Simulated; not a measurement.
# InAs: stress in a strained cell

Aim: deform InAs (xy engineering shear strain of +4 %) and compute stress, forces and field gradients with LAPW, PAW and all-electron datasets made for the crystal.

The COD entry's cell or inner coordinates are ideal or old and differ from later refinements, so a difference from it is no clean test against experiment.

Computed with an electronic-structure code (DFT PBE, scalar-relativistic, unless a step's input says otherwise).

### Step 1. Starting point

The structure is cubic, space group F-43m (No. 216). The conventional cell has a = 6.048 Å, b = 6.048 Å, c = 6.048 Å, α = 90.00°, β = 90.00°, γ = 90.00°. In (site symmetry -43m) has 4 As at 2.62 Å in its first shell of neighbours. Around As (site symmetry -43m) lie 4 In at 2.62 Å.

Structure file:

```xyz
2
Lattice="0.0000 3.0240 3.0240 3.0240 0.0000 3.0240 3.0240 3.0240 0.0000" Properties=species:S:1:pos:R:3 pbc="T T T"
In    0.0000    0.0000    0.0000
As    4.5360    4.5360    4.5360
```

Atoms are numbered in the order of the input: In1, As2.

### Step 2. After the deformation

Space group F-43m before, Imm2 after.

### Step 3. Full-potential LAPW

The input, input.yaml:

```yaml
crystal:
  lattice:
    - [0.06048, 3.024, 3.024]
    - [3.024, 0.06048, 3.024]
    - [3.08448, 3.08448, 0.0]
  atoms:
    - { symbol: In, position: [0.0, 0.0, 0.0] }
    - { symbol: As, position: [0.75, 0.75, 0.75] }
kpoints:
  mp_grid: { grid: [10, 10, 10] }
scf:
  occupations: { method: fermi_dirac, width: 0.08 }
hamiltonian:
  xc: pbe
  pseudopotentials: { kind: all_electron, lapw: { basis_error: 0.00025 } }
output:
  forces: true
  stress: true
  eigenvalues: true
```

Run with:

```console
> dft run input.yaml --threads 1 --pin off --max-ram 2048MiB --backend cpu --events-out ev --progress --plain --runs-dir out
```

Standard output, shortened:

```text
LAPW: plane waves up to 9.414 Å⁻¹, error target 2.5e-4 eV per atom; small_component_spin mean_spin; As in spheres of 1.257 Å, 23 of its electrons in bands, Dirac shells []; In in spheres of 1.327 Å, 31 of its electrons in bands, Dirac shells []
[...]
Pseudopotentials: kind: all_electron
Pseudopotential: In, LAPW, valence charge 31, Koelling and Harmon's equation, gaussian nucleus
Pseudopotential: As, LAPW, valence charge 23, Koelling and Harmon's equation, gaussian nucleus
Functional definition: PBE
[...]
Crystal: 2 atoms, lattice volume = 55.284 Å³
Basis set: ecut = 337.65708617499763 eV, 777 PW (Γ), exchange–correlation at level 2
Bands: 33, of which v1, the nominal top of the filled ones, is band 27 counted from 1 (26 counted from 0)
Symmetry: 4 space group operations
Space group: Imm2 (ITA 44), of the structure as read, at distance tolerance 3.8e-5 Å
k-points: 171 of 1000 (time reversal used)
[...]
SCF iter   1: F=—  HF=-221570.594626 eV  |F-HF|=—  |Δ(HF+E_count)|=         —  Δρ=2.93e-2  dr2=8.93e-1  ethr=1.65e-3  ⟨swp⟩=2.0  Hψ=34340  notcnv=0
[...]
the basis was enlarged: its passes take 464.0 KiB over the memory plan, 1 of 1 planned eigensolver slots
[...]
SCF iter   7: F=-221570.323493 eV  HF=-221570.323493 eV  |F-HF|=1.52e-7  |Δ(HF+E_count)|=   4.29e-6  Δρ=1.05e-5  dr2=7.06e-8  ethr=3.84e-9  ⟨swp⟩=3.0  Hψ=16711  notcnv=0
[...]
SCF converged after 7 iterations
Free energy (F): -221570.323493 eV
[...]
E sigma→0 (E₀):  -221570.323150 eV
Entropy (-TS):   -0.000685 eV (-0.343 meV/atom)
Fermi energy:    9.836177 eV
[...]
--- Forces (eV/Å), atoms counted from 1 ---
  atom   1  In     0.00000000     0.00000000    -0.35706898
  atom   2  As     0.00000000    -0.00000000     0.35707692
[...]
--- Stress (GPa, compression-positive) ---
        4.047159      -2.550027       0.000000
       -2.550027       4.047159       0.000000
        0.000000       0.000000       4.021245
  P = ⅓ Tr σ = 4.0385 GPa (40.385 kbar)
--- Band table (eV; the first three rows and the last of 171) ---
[...]
```

Wall time 2.5 min (1 thread of Arm Neoverse V1, shared host); peak memory 0.85 GiB.

In short: pressure 4.04 GPa; largest force 0.357 eV/Å.

### Step 4. PAW with frozen cores

input.yaml, as its differences from that of step 3:

```diff
@@ -14,3 +14,3 @@
   xc: pbe
-  pseudopotentials: { kind: all_electron, lapw: { basis_error: 0.00025 } }
+  pseudopotentials: { kind: paw }
 output:
@@ -19 +19,6 @@
   eigenvalues: true
+  efg: { contact_densities: true }
+  write_density: true
+  write_potential: true
+  elf: true
+  volumetric_format: npy
```

Run with:

```console
> dft run input.yaml --threads 1 --pin off --max-ram 2048MiB --backend cpu --events-out ev --progress --plain --runs-dir out
```

Standard output, shortened:

```text
In: output.efg is read without spin–orbit coupling, which moves field gradients at and beside such atoms by some per cent and up to a factor of two; PAW files take it under magnetization.noncollinear and magnetization.spin_orbit
[...]
Pseudopotentials: kind: paw
Pseudopotential: In, paw, valence charge 13, recommended cutoff 420 eV (normal)
Pseudopotential: As, paw, valence charge 15, recommended cutoff 420 eV (normal)
Functional definition: PBE
[...]
Crystal: 2 atoms, lattice volume = 55.284 Å³
Basis set: ecut = 420 eV, 1067 PW (Γ), exchange–correlation on 60×60×60 points (8 copies of the dense FFT grid, shifted against one another)
Bands: 18, of which v1, the nominal top of the filled ones, is band 14 counted from 1 (13 counted from 0)
Symmetry: 4 space group operations
Space group: Imm2 (ITA 44), of the structure as read, at distance tolerance 3.8e-5 Å
[...]
  atom   1  In    -0.00000000    -0.00000000    -0.35722990
  atom   2  As     0.00000000     0.00000000     0.35723194
[...]
--- Stress (GPa, compression-positive) ---
        4.038024      -2.552195       0.000000
       -2.552195       4.038024       0.000000
        0.000000       0.000000       4.012092
  P = ⅓ Tr σ = 4.0294 GPa (40.294 kbar)
--- PAW observables at the nuclei: V_zz in 10²¹ V/m², potentials from the cell's mean, atoms counted from 1 ---
  atom   1  In V_zz =    -2.940521   η = 0.9595   by run symmetry: allowed
            electrostatic potential = -7936.843176 V   contact ρ = 1133012.579214 e/Å³
  atom   2  As V_zz =    -1.485518   η = 0.8984   by run symmetry: allowed
            electrostatic potential = -4515.003421 V   contact ρ = 235496.411818 e/Å³
--- Band table (eV; the first three rows and the last of 171) ---
  k-point 0: bands = ["-27.1235", "-27.1233", "-27.1232", "-27.1153", "-27.1150", "-6.5519", "-6.5447", "-6.5330", "-6.4165", "-6.4158", "-4.0192", "7.6018", "7.7949", "7.8640", "7.9046", "11.5160", "11.7900", "12.0271"]
[...]
```

It took 23 s on 1 thread of Arm Neoverse V1, shared host; peak memory 0.5 GiB.

Read from it: pressure 4.03 GPa; largest force 0.357 eV/Å; Vzz In1 -2.94 (η = 0.96), As2 -1.49 (η = 0.90) (10²¹ V/m²).

The fields are shown in the conventional cell of this run's space group, carried over from its grid by interpolation.

Density in a lattice plane of the grid's cell (edges 4.19 and 6.05 Å, at 0.000 of the third edge), which holds In and As.

Ten even steps from '0' (0.01 e/Å³) to '9' (29.56 e/Å³):
```
3210000000000012
1000000000000000
0000000010000000
0000001353100000
0000001696100000
0000001353100000
0000000010000000
0000000000000000
0000000000000000
0000000000000000
0000000000000000
0000000000000000
0000000000000000
0000000000000000
0000000000000000
0000000000000000
0000000000000000
1000000000000000
3210000000000012
4310000000000013
```
Columns run along the first of these edges and rows up along the second, over one cell in 16 and 20 even steps from the bottom left corner. Atoms in the plane (fractional): In at (0.00, 0.00), As at (0.50, 0.75).

ELF in the same plane.

Ten even steps from '0' (0.00) to '9' (0.73):
```
0013368888863310
1233599989995332
3335899767998533
2348997323799843
2358985232589853
1247886323688742
0136788767887631
0014688898886410
0002467888764200
0000135666531000
0000012232210000
0000000000000000
0000000000000000
1110000000000011
2221100000001122
2222210000012222
3333221000122333
1233322111223332
0023333333333320
0013345666543310
```
Columns run along the first of these edges and rows up along the second, over one cell in 16 and 20 even steps from the bottom left corner. Atoms in the plane (fractional): In at (0.00, 0.00), As at (0.50, 0.75).

Both are smooth fields of the valence electrons: close to the nuclei they are not physical.

The highest ELF values outside the cores: 0.75 on the As–In line, 1.1 Å from As.

### Step 5. Datasets made for this crystal

input.yaml, as its differences from that of step 4:

```diff
@@ -14,3 +14,3 @@
   xc: pbe
-  pseudopotentials: { kind: paw }
+  pseudopotentials: { kind: all_electron, datasets: crystal }
 output:
@@ -20,5 +20 @@
   efg: { contact_densities: true }
-  write_density: true
-  write_potential: true
-  elf: true
-  volumetric_format: npy
```

Run with:

```console
> dft run input.yaml --threads 1 --pin off --max-ram 2048MiB --backend cpu --events-out ev --progress --plain --runs-dir out
```

Standard output, shortened:

```text
[...]
In: output.efg is read without spin–orbit coupling, which moves field gradients at and beside such atoms by some per cent and up to a factor of two; PAW files take it under magnetization.noncollinear and magnetization.spin_orbit
[...]
Pseudopotentials: kind: all_electron
Pseudopotential: In, paw, valence charge 21, recommended cutoff 240 eV (normal), Koelling and Harmon's equation, gaussian nucleus
Pseudopotential: As, paw, valence charge 15, recommended cutoff 240 eV (normal), Koelling and Harmon's equation, gaussian nucleus
Functional definition: PBE
[...]
Crystal: 2 atoms, lattice volume = 55.284 Å³
Basis set: ecut = 240 eV, 479 PW (Γ), exchange–correlation on 48×48×48 points (8 copies of the dense FFT grid, shifted against one another)
Bands: 13, of which v1, the nominal top of the filled ones, is band 9 counted from 1 (8 counted from 0)
Symmetry: 4 space group operations
[...]
  atom   1  In    -0.00000000    -0.00000000    -0.35721554
  atom   2  As     0.00000000     0.00000000     0.35718375
[...]
--- Stress (GPa, compression-positive) ---
        4.046560      -2.550566      -0.000000
       -2.550566       4.046560       0.000000
       -0.000000       0.000000       4.020673
  P = ⅓ Tr σ = 4.0379 GPa (40.379 kbar)
  It holds what live shells' own plane waves past their cutoff add
--- PAW observables at the nuclei: V_zz in 10²¹ V/m², potentials from the cell's mean, atoms counted from 1 ---
  atom   1  In V_zz =    -2.915770   η = 0.9590   by run symmetry: allowed
            electrostatic potential = -7936.728117 V   contact ρ = 1132953.656472 e/Å³
  atom   2  As V_zz =    -1.481335   η = 0.8987   by run symmetry: allowed
            electrostatic potential = -4514.940036 V   contact ρ = 235567.752734 e/Å³
--- Band table (eV; the first three rows and the last of 171) ---
  k-point 0: bands = ["-4.7435", "-4.7362", "-4.7243", "-4.6082", "-4.6075", "-2.2059", "9.4151", "9.6070", "9.6764", "9.7167", "13.3289"]
[...]
```

Wall time 26 s (1 thread of Arm Neoverse V1, shared host); peak memory 0.71 GiB.

In short: pressure 4.04 GPa; largest force 0.357 eV/Å; Vzz In1 -2.92 (η = 0.96), As2 -1.48 (η = 0.90) (10²¹ V/m²).

### Step 6. Side by side

Stress (GPa, compression positive):

```csv
method,xx,yy,zz,yz,xz,xy
LAPW,4.05,4.05,4.02,0.00,0.00,-2.55
PAW,4.04,4.04,4.01,0.00,0.00,-2.55
crystal datasets,4.05,4.05,4.02,0.00,0.00,-2.55
```

Forces (eV/Å):

```csv
atom,LAPW x,LAPW y,LAPW z,PAW x,PAW y,PAW z,crystal datasets x,crystal datasets y,crystal datasets z
In1,0.000,0.000,-0.357,0.000,0.000,-0.357,0.000,0.000,-0.357
As2,0.000,0.000,0.357,0.000,0.000,0.357,0.000,0.000,0.357
```

```
          method  pressure (GPa)  largest force (eV/Å)  Vzz In1 (10²¹ V/m²)  Vzz As2 (10²¹ V/m²)  SCF cycles, by the record's count     time
            LAPW            4.04                 0.357                    –                    –                                  7  2.5 min
             PAW            4.03                 0.357                -2.94                -1.49                                  6     23 s
crystal datasets            4.04                 0.357                -2.92                -1.48                                  8     26 s
```

### Step 7. Results

| quantity | value |
| --- | --- |
| pressure | LAPW 4.04, PAW 4.03, crystal datasets 4.04 GPa |
| largest shear or deviatoric stress (LAPW) | 2.55 GPa |

What this shows: The largest part of the stress beyond the pressure is 2.55 GPa in size, in the xy component; the atoms are carried along and not relaxed. No run of the undeformed cell stands beside it, so pressure and stress hold what the given cell had before the change, as far as its symmetry allows. PAW: stress within 0.01 GPa of LAPW, forces within 1 meV/Å. Crystal datasets: stress within 0.01 GPa of LAPW, forces within 1 meV/Å.
